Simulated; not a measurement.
# GaBHS+ (triplet): one geometry, many settings

Aim: run GaBHS+ (triplet) at one geometry under a spread of methods and options, and see what each costs and gives.

Computed with an electronic-structure code, Gaussian basis. Level: the settings change from run to run.

20 further runs of the same task are left out: 1 for a known fault of the program, 9 that didn't finish, 10 set aside as unsound or not needed. Runs told in other sessions of the task aren't counted.

### 1 What is computed

The geometry is a PBE0/def2-TZVP stationary point (not a proven minimum) of the parent state, kept for this charge and spin. No spin-orbit coupling is included. The filled d shell of Ga may be among the frozen orbitals whatever the setting's name suggests.

4 atoms, charge 1, spin multiplicity 3.

Atoms are counted from 1 here; the program's logs count them from 0.

Bond lengths: B1–S2 1.776 Å, B1–H4 1.198 Å, S2–Ga3 2.250 Å. Angles: S2–B1–H4 121.0°, B1–S2–Ga3 105.2°.

### 2 HF (ROHF)/cc-pVDZ

in.yaml reads:

```yaml
crystal:
  periodic: [false, false, false]
  atoms:
    - {symbol: B, position_ang: [0.000000, -0.955158, 2.153276]}
    - {symbol: S, position_ang: [0.000000, 0.552577, 1.214954]}
    - {symbol: Ga, position_ang: [0.000000, -0.092497, -0.941065]}
    - {symbol: H, position_ang: [0.000000, -0.935573, 3.350693]}
basis:
  gaussian: {orbitals: cc-pVDZ, point_charges: [{charge: 1.00, position_ang: [3.065, 0.125, 0.800]}]}
total_charge: 1
magnetization: {spin_polarized: false, initial_magnetization: 2}
hamiltonian: {xc: hf}
accuracy: high
output: {forces: true, orbitals: {seedname: orbitals}}
```

The run is started by

```
> dft run in.yaml --threads 1 --pin off --events-out ev --progress --plain --max-ram 2393MiB
```

Output:

```text
Functional definition: HF
  name "HF"
  cite "Fock, Z. Phys. 61, 126 (1930) doi:10.1007/BF01340294"
  parent pbe
  exchange = exact_x
  correlation = 0
1370 factors; integrals over basis functions are off by at most 4.7e-9 eV
mean field evaluation 1: about -63823.0713 eV, gradient 2.3e1 eV
mean field evaluation 2: about -63823.1269 eV, gradient 2.3e1 eV
mean field evaluation 4: about -63826.4138 eV, gradient 2.4e0 eV
mean field evaluation 8: about -63826.5183 eV, gradient 4.8e-1 eV
mean field evaluation 16: about -63826.5299 eV, gradient 2.8e-8 eV
mean field evaluation 32: about -63824.7831 eV, gradient 1.4e0 eV
mean field evaluation 64: about -63823.0717 eV, gradient 2.3e1 eV
mean field -63826.52989929 eV, -2345.5817106230 hartree, gradient 2.6e-8 eV, S^2 2.000000; 0 other end points of the search recorded, 0 dependent functions left out
the calculation of the forces begins
reference -63826.52989929 eV, -2345.5817106230 hartree; 27, 25 occupied and 37, 39 virtual orbitals, 1370 factors
Total energy: -63826.52989929 eV, -2345.5817106230 hartree
Atom 0 at     0.000000    -0.955158     2.153276 Å, force    -0.079441    -1.741681     0.963523 eV/Å
Atom 1 at     0.000000     0.552577     1.214954 Å, force     0.474955     1.783959    -1.015742 eV/Å
Atom 2 at     0.000000    -0.092497    -0.941065 Å, force    -0.773251    -0.242825    -0.034608 eV/Å
Atom 3 at     0.000000    -0.935573     3.350693 Å, force    -0.058019     0.031346    -0.333359 eV/Å
Dipole moment:    -0.404254    -0.244218    -0.644508 e Å
```

It took 4.8 s on 1 thread of Arm Neoverse V1, shared host.

### 3 HF (ROHF)/STO-3G

Edit in.yaml of step 2 so:

```diff
@@ -8,3 +8,3 @@
 basis:
-  gaussian: {orbitals: cc-pVDZ, point_charges: [{charge: 1.00, position_ang: [3.065, 0.125, 0.800]}]}
+  gaussian: {orbitals: STO-3G}
 total_charge: 1
@@ -13,2 +13,3 @@
 accuracy: high
-output: {forces: true, orbitals: {seedname: orbitals}}
+scf: {lower_state_search: off}
+output: {orbitals: {seedname: orbitals}}
```

Same command.

Output:

```text
Functional definition: HF
  name "HF"
  cite "Fock, Z. Phys. 61, 126 (1930) doi:10.1007/BF01340294"
  parent pbe
  exchange = exact_x
  correlation = 0
these checks for a lower state are left out or cut short: stability, starts, cluster_reference, orbital_swaps, neighbouring_geometries, increment
502 factors; integrals over basis functions are off by at most 1.3e-8 eV
mean field evaluation 1: about -63093.2971 eV, gradient 3.0e1 eV
mean field evaluation 2: about -63093.3462 eV, gradient 3.0e1 eV
mean field evaluation 4: about -63096.8030 eV, gradient 2.0e1 eV
mean field evaluation 8: about -63098.5964 eV, gradient 1.2e1 eV
mean field evaluation 16: about -63099.6466 eV, gradient 7.0e-2 eV
mean field -63099.64795070 eV, -2318.8692917107 hartree, gradient 1.5e-8 eV, S^2 2.000000; 0 other end points of the search recorded, 0 dependent functions left out
reference -63099.64795070 eV, -2318.8692917107 hartree; 27, 25 occupied and 6, 8 virtual orbitals, 502 factors
Total energy: -63099.64795070 eV, -2318.8692917107 hartree
Checks for a lower state left out: stability, starts, cluster_reference, orbital_swaps, neighbouring_geometries, increment
```

Run time: 0.39 s. Hardware: 1 thread of Arm Neoverse V1, shared host.

### 4 CCSD on UHF/cc-pVDZ

in.yaml reads:

```yaml
crystal:
  periodic: [false, false, false]
  atoms:
    - {symbol: B, position_ang: [0.000000, -0.955158, 2.153276]}
    - {symbol: S, position_ang: [0.000000, 0.552577, 1.214954]}
    - {symbol: Ga, position_ang: [0.000000, -0.092497, -0.941065]}
    - {symbol: H, position_ang: [0.000000, -0.935573, 3.350693]}
basis:
  gaussian: {orbitals: cc-pVDZ}
total_charge: 1
magnetization: {spin_polarized: true, initial_magnetization: 2}
correlation: {method: ccsd, electrons: outside_noble_gas}
scf: {omitted_lower_state_checks: [cluster_reference]}
```

The command is unchanged.

Output (excerpt; [...] marks lines left out):

```text
Functional definition: HF
  name "HF"
  cite "Fock, Z. Phys. 61, 126 (1930) doi:10.1007/BF01340294"
  parent pbe
[...]
692 factors; integrals over basis functions are off by at most 1.3e-3 eV
[...]
mean field -63830.31328058 eV, -2345.7207473209 hartree, gradient 3.9e-6 eV, S^2 2.043097; 8 other end points of the search recorded, 0 dependent functions left out
20 core orbitals not correlated: weight in the atoms' cores, before any rotation towards them, 0.997 or more for the frozen orbitals, at most 0.004 for the correlated occupied ones
reference -63830.31328058 eV, -2345.7207473209 hartree; 7, 5 occupied and 37, 39 virtual orbitals, 692 factors
second order -5.60850164 eV of doubles, -0.00000000 eV of singles
cycle   1  -6.18855349 eV  change   -5.8e-1 eV  update   8.1e-2
[...]
cycle  13  -6.52513152 eV  change   -1.5e-6 eV  update   1.1e-5
Total energy: -63836.83841210 eV, -2345.9605414815 hartree
Checks for a lower state left out: cluster_reference
```

It took 5.5 s on 1 thread of Arm Neoverse V1, shared host.

From the report: ⟨S²⟩ of the determinant 2.043 (pure triplet: 2.00); correlation -6.5251 eV; T1 0.023; largest double amplitude 0.05.

### 5 CCSD on ROHF/def2-SVP

Edit in.yaml of step 4 so:

```diff
@@ -8,6 +8,8 @@
 basis:
-  gaussian: {orbitals: cc-pVDZ}
+  gaussian: {orbitals: def2-SVP}
 total_charge: 1
-magnetization: {spin_polarized: true, initial_magnetization: 2}
+magnetization: {spin_polarized: false, initial_magnetization: 2}
+hamiltonian: {pseudopotentials: {relativity: scalar}}
 correlation: {method: ccsd, electrons: outside_noble_gas}
-scf: {omitted_lower_state_checks: [cluster_reference]}
+accuracy: high
+scf: {lower_state_search: off}
```

Launched as before.

Output (excerpt; [...] marks lines left out):

```text
Functional definition: HF
  name "HF"
  cite "Fock, Z. Phys. 61, 126 (1930) doi:10.1007/BF01340294"
  parent pbe
[...]
1320 factors; integrals over basis functions are off by at most 4.5e-9 eV
[...]
mean field -64256.15863022 eV, -2361.3702752720 hartree, gradient 4.6e-8 eV, S^2 2.000000; 0 other end points of the search recorded, 0 dependent functions left out
20 core orbitals not correlated: weight in the atoms' cores, before any rotation towards them, 0.996 or more for the frozen orbitals, at most 0.004 for the correlated occupied ones
reference -64256.15863022 eV, -2361.3702752720 hartree; 7, 5 occupied and 42, 44 virtual orbitals, 1320 factors
second order -5.74990096 eV of doubles, -0.09923868 eV of singles
cycle   1  -6.37825555 eV  change   -5.3e-1 eV  update   8.1e-2
[...]
cycle  28  -6.71376663 eV  change   6.2e-11 eV  update   1.4e-9
Total energy: -64262.87239685 eV, -2361.6170016448 hartree
Relativity: scalar
Checks for a lower state left out: stability, starts, cluster_reference, orbital_swaps, neighbouring_geometries, increment
```

It took 4.4 s on 1 thread of Arm Neoverse V1, shared host; peak memory 0.26 GiB.

From the report: correlation -6.7138 eV; T1 0.033; largest double amplitude 0.05.

### 6 CISD/cc-pVDZ

in.yaml reads:

```yaml
crystal:
  periodic: [false, false, false]
  atoms:
    - {symbol: B, position_ang: [0.000000, -0.955158, 2.153276]}
    - {symbol: S, position_ang: [0.000000, 0.552577, 1.214954]}
    - {symbol: Ga, position_ang: [0.000000, -0.092497, -0.941065]}
    - {symbol: H, position_ang: [0.000000, -0.935573, 3.350693]}
basis:
  gaussian: {orbitals: cc-pVDZ, fitting: {mean_field: def2-universal-jkfit}}
total_charge: 1
magnetization: {spin_polarized: false, initial_magnetization: 2}
correlation: {active_space: {ras: {orbitals: [5, 2, 37], electrons: 12, max_holes: 2, max_particles: 2}, fixed_orbitals: true}}
scf: {lower_state_search: full}
```

Launched as before.

Output (excerpt; [...] marks lines left out):

```text
Functional definition: HF
  name "HF"
  cite "Fock, Z. Phys. 61, 126 (1930) doi:10.1007/BF01340294"
  parent pbe
[...]
487 factors; integrals over basis functions are off by at most 2.8e-1 eV
[...]
mean field -63830.09474702 eV, -2345.7127163608 hartree, gradient 2.1e-6 eV, S^2 2.000000; 15 other end points of the search recorded, 0 dependent functions left out
reference -63830.09474702 eV, -2345.7127163608 hartree; 27, 25 occupied and 37, 39 virtual orbitals, 487 factors
state -63836.20555919 eV, -2345.9372845661 hartree
Total energy: -63836.20555919 eV, -2345.9372845661 hartree
```

Run time: 11 s. Hardware: 1 thread of Arm Neoverse V1, shared host.

From the report: 156,594 determinants.

### 7 MP2 on ROHF/cc-pVDZ

in.yaml reads:

```yaml
crystal:
  periodic: [false, false, false]
  atoms:
    - {symbol: B, position_ang: [0.000000, -0.955158, 2.153276]}
    - {symbol: S, position_ang: [0.000000, 0.552577, 1.214954]}
    - {symbol: Ga, position_ang: [0.000000, -0.092497, -0.941065]}
    - {symbol: H, position_ang: [0.000000, -0.935573, 3.350693]}
basis:
  gaussian: {orbitals: cc-pVDZ}
total_charge: 1
magnetization: {spin_polarized: false, initial_magnetization: 2}
correlation: {method: mp2, electrons: valence}
scf: {lower_state_search: off}
```

Launched as before.

Output (excerpt; [...] marks lines left out):

```text
Functional definition: HF
  name "HF"
  cite "Fock, Z. Phys. 61, 126 (1930) doi:10.1007/BF01340294"
  parent pbe
[...]
692 factors; integrals over basis functions are off by at most 1.3e-3 eV
[...]
mean field -63830.09758845 eV, -2345.7128207814 hartree, gradient 2.6e-6 eV, S^2 2.000000; 0 other end points of the search recorded, 0 dependent functions left out
15 core orbitals not correlated: weight in the atoms' cores, before any rotation towards them, 1.000 or more for the frozen orbitals, at most 0.000 for the correlated occupied ones
reference -63830.09758845 eV, -2345.7128207814 hartree; 12, 10 occupied and 37, 39 virtual orbitals, 692 factors
second order -6.18238678 eV of doubles, -0.09799630 eV of singles
Total energy: -63836.37797152 eV, -2345.9436206023 hartree
Checks for a lower state left out: stability, starts, cluster_reference, orbital_swaps, neighbouring_geometries, increment
```

It took 0.93 s on 1 thread of Arm Neoverse V1, shared host.

### 8 MP2 on UHF/cc-pVDZ

Edit in.yaml of step 7 so:

```diff
@@ -8,6 +8,6 @@
 basis:
-  gaussian: {orbitals: cc-pVDZ}
+  gaussian: {orbitals: cc-pVDZ, point_charges: [{charge: -0.50, position_ang: [3.910, -0.149, 0.974]}]}
 total_charge: 1
-magnetization: {spin_polarized: false, initial_magnetization: 2}
+magnetization: {spin_polarized: true, initial_magnetization: 2}
 correlation: {method: mp2, electrons: valence}
-scf: {lower_state_search: off}
+output: {forces: true}
```

The command is unchanged.

Output (excerpt; [...] marks lines left out):

```text
Functional definition: HF
  name "HF"
  cite "Fock, Z. Phys. 61, 126 (1930) doi:10.1007/BF01340294"
  parent pbe
[...]
692 factors; integrals over basis functions are off by at most 1.3e-3 eV
[...]
mean field -63831.97108472 eV, -2345.7816704993 hartree, gradient 2.9e-6 eV, S^2 2.044530; 5 other end points of the search recorded, 0 dependent functions left out
15 core orbitals not correlated: weight in the atoms' cores, before any rotation towards them, 1.000 or more for the frozen orbitals, at most 0.000 for the correlated occupied ones
reference -63831.97108472 eV, -2345.7816704993 hartree; 12, 10 occupied and 37, 39 virtual orbitals, 692 factors
second order -6.03411527 eV of doubles, -0.00000000 eV of singles
[...]
Total energy: -63838.00519998 eV, -2346.0034201453 hartree
Atom 0 at     0.000000    -0.955158     2.153276 Å, force     0.035812    -1.276289     0.073994 eV/Å
Atom 1 at     0.000000     0.552577     1.214954 Å, force    -0.008837     1.478994    -0.608488 eV/Å
Atom 2 at     0.000000    -0.092497    -0.941065 Å, force     0.296052    -0.276581     0.688708 eV/Å
Atom 3 at     0.000000    -0.935573     3.350693 Å, force     0.020981     0.082788    -0.032221 eV/Å
Dipole moment:     0.135297    -0.100592    -0.531658 e Å
```

Wall time 4.6 s (1 thread of Arm Neoverse V1, shared host).

From the report: ⟨S²⟩ of the determinant 2.045 (pure triplet: 2.00).

### 9 MRCISD+Q(8,5)/STO-3G

in.yaml reads:

```yaml
crystal:
  periodic: [false, false, false]
  atoms:
    - {symbol: B, position_ang: [0.000000, -0.955158, 2.153276]}
    - {symbol: S, position_ang: [0.000000, 0.552577, 1.214954]}
    - {symbol: Ga, position_ang: [0.000000, -0.092497, -0.941065]}
    - {symbol: H, position_ang: [0.000000, -0.935573, 3.350693]}
basis:
  gaussian: {orbitals: STO-3G}
total_charge: 1
magnetization: {spin_polarized: false, initial_magnetization: 2}
correlation: {method: fic_mrcisd_q, electrons: outside_noble_gas, active_space: {window: {electrons: 8, orbitals: 5}}}
scf: {lower_state_search: light}
```

Same command.

Output (excerpt; [...] marks lines left out):

```text
Functional definition: HF
  name "HF"
  cite "Fock, Z. Phys. 61, 126 (1930) doi:10.1007/BF01340294"
  parent pbe
[...]
351 factors; integrals over basis functions are off by at most 9.2e-5 eV
[...]
mean field -63099.64783930 eV, -2318.8692876168 hartree, gradient 2.5e-6 eV, S^2 2.000000; 18 other end points of the search recorded, 0 dependent functions left out
reference -63099.64783930 eV, -2318.8692876168 hartree; 27, 25 occupied and 6, 8 virtual orbitals, 351 factors
state -63099.64803713 eV, -2318.8692948868 hartree
contracted CI cycle   1: correlation 0.00000000 eV, 0.0000000000 hartree, residual 9.12e0 eV
contracted CI cycle   2: correlation -1.85541784 eV, -0.0681853481 hartree, residual 2.12e0 eV
contracted CI cycle   3: correlation -2.01692037 eV, -0.0741204565 hartree, residual 7.60e-1 eV
contracted CI cycle   4: correlation -2.03671861 eV, -0.0748480285 hartree, residual 2.91e-1 eV
contracted CI cycle   5: correlation -2.03950008 eV, -0.0749502456 hartree, residual 1.18e-1 eV
[...]
contracted CI cycle   7: correlation -3.17298205 eV, -0.1166049397 hartree, residual 4.50e-2 eV
contracted CI cycle   8: correlation -3.17307044 eV, -0.1166081880 hartree, residual 2.52e-2 eV
contracted CI cycle   9: correlation -3.17309955 eV, -0.1166092577 hartree, residual 1.28e-2 eV
contracted CI cycle  10: correlation -3.17310791 eV, -0.1166095648 hartree, residual 7.02e-3 eV
contracted CI cycle  11: correlation -3.17311025 eV, -0.1166096507 hartree, residual 3.61e-3 eV
contracted CI cycle  12: correlation -3.17311081 eV, -0.1166096714 hartree, residual 1.54e-3 eV
state -63099.46545117 eV, -2318.8625849766 hartree; corrected -63103.04075131 eV, -2318.9939748334 hartree
state -63099.46545117 eV, -2318.8625849766 hartree; corrected -63103.04075131 eV, -2318.9939748334 hartree
WARN: 1 active orbitals are nearly empty or full. The corrections depend on them more than the energy does, and are more stable in an active space without them
WARN: the results are in doubt because another end's mean lies 0.183 eV lower, and its corrected mean 1.206 eV higher
Total energy: -63103.04075131 eV, -2318.9939748334 hartree
In doubt: another end's mean lies 0.183 eV lower, and its corrected mean 1.206 eV higher
```

Run time: 16 s. Hardware: 1 thread of Arm Neoverse V1, shared host.

From the report: 17 determinants; active occupations 2.00, 2.00, 2.00, 1.00, 1.00. The program marks this result as in doubt; its last lines say why.

### 10 BCCD(T) on UHF/6-31G

in.yaml reads:

```yaml
crystal:
  periodic: [false, false, false]
  atoms:
    - {symbol: B, position_ang: [0.000000, -0.955158, 2.153276]}
    - {symbol: S, position_ang: [0.000000, 0.552577, 1.214954]}
    - {symbol: Ga, position_ang: [0.000000, -0.092497, -0.941065]}
    - {symbol: H, position_ang: [0.000000, -0.935573, 3.350693]}
basis:
  gaussian: {orbitals: 6-31G}
total_charge: 1
magnetization: {spin_polarized: true, initial_magnetization: 2}
correlation: {method: bccd_t, electrons: outside_noble_gas}
```

The command is unchanged.

Output (excerpt; [...] marks lines left out):

```text
Functional definition: HF
  name "HF"
  cite "Fock, Z. Phys. 61, 126 (1930) doi:10.1007/BF01340294"
  parent pbe
[...]
552 factors; integrals over basis functions are off by at most 3.3e-4 eV
[...]
mean field -63820.52769697 eV, -2345.3611337564 hartree, gradient 2.9e-6 eV, S^2 2.043539; 10 other end points of the search recorded, 0 dependent functions left out
determinant -63820.52769697 eV, -2345.3611337564 hartree, with singles and doubles -63824.01277935 eV, -2345.4892081715 hartree
determinant -63819.25448885 eV, -2345.3143442208 hartree, with singles and doubles -63822.60076108 eV, -2345.4373174571 hartree
determinant -63818.42961855 eV, -2345.2840307964 hartree, with singles and doubles -63822.32422720 eV, -2345.4271550245 hartree
determinant -63818.33315550 eV, -2345.2804858448 hartree, with singles and doubles -63822.26512796 eV, -2345.4249831674 hartree
determinant -63817.43729406 eV, -2345.2475635441 hartree, with singles and doubles -63820.98782547 eV, -2345.3780431669 hartree
20 core orbitals not correlated: weight in the atoms' cores, before any rotation towards them, 0.990 or more for the frozen orbitals, at most 0.008 for the correlated occupied ones
reference -63820.52769697 eV, -2345.3611337564 hartree; 7, 5 occupied and 26, 28 virtual orbitals, 552 factors
second order -2.74858423 eV of doubles, -0.00000000 eV of singles
cycle   1  -3.46682253 eV  change    1.8e-2 eV  update   1.4e-2
[...]
cycle  11  -3.45978174 eV  change    5.1e-7 eV  update   6.8e-6
perturbative correction -0.13885713 eV, -0.0051029054 hartree
Total energy: -63824.12633584 eV, -2345.4933812955 hartree
```

Wall time 11 s (1 thread of Arm Neoverse V1, shared host).

From the report: ⟨S²⟩ of the determinant 2.044 (pure triplet: 2.00); correlation -3.5986 eV; largest double amplitude 0.05.

### 11 The runs in one table

Where basis and cores are those of an earlier UCCSDT(Q)/cc-pVDZ run (-63837.1405 eV), and the records show the same count of frozen orbitals and kind of state, the miss against it is given; a blank cell means that this couldn't be shown. † marks a result that the program doubts.

| level | correlated | functions | energy (eV) | from UCCSDT(Q) (meV) | time |
| --- | --- | --- | --- | --- | --- |
| HF (ROHF)/cc-pVDZ (beside a point charge) |  | 64 | -63826.5299 |  | 4.8 s |
| HF (ROHF)/STO-3G |  | 33 | -63099.6480 |  | 0.39 s |
| CCSD on UHF/cc-pVDZ | outside noble gas | 64 | -63836.8384 | 302.1 | 5.5 s |
| CCSD on ROHF/def2-SVP (relativity set) | outside noble gas | 69 | -64262.8724 |  | 4.4 s |
| CISD/cc-pVDZ | outside noble gas | 64 | -63836.2056 | 935.0 | 11 s |
| MP2 on ROHF/cc-pVDZ | valence | 64 | -63836.3780 |  | 0.93 s |
| MP2 on UHF/cc-pVDZ (beside a point charge) | valence | 64 | -63838.0052 |  | 4.6 s |
| MRCISD+Q(8,5)/STO-3G † | outside noble gas | 33 | -63103.0408 |  | 16 s |
| BCCD(T) on UHF/6-31G | outside noble gas | 53 | -63824.1263 |  | 11 s |

### 12 Summary of results

| quantity | value |
| --- | --- |
| runs | 9 |
| quickest | HF (ROHF)/STO-3G, 0.39 s |
| slowest | MRCISD+Q(8,5)/STO-3G †, 16 s |

In words: Total energies in different bases, with other cores or another treatment of relativity can't be set against each other. «valence» and «outside noble gas» are the program's key words; the logs give how many orbitals each freezes, and for Ga to Kr the 3d shell needn't follow the word's plain sense. MRCISD+Q(8,5)/STO-3G † took 41 times as long as HF (ROHF)/STO-3G; the jobs differ in more than the method. Among the correlated runs with a miss given, it spans +302 to +935 meV.
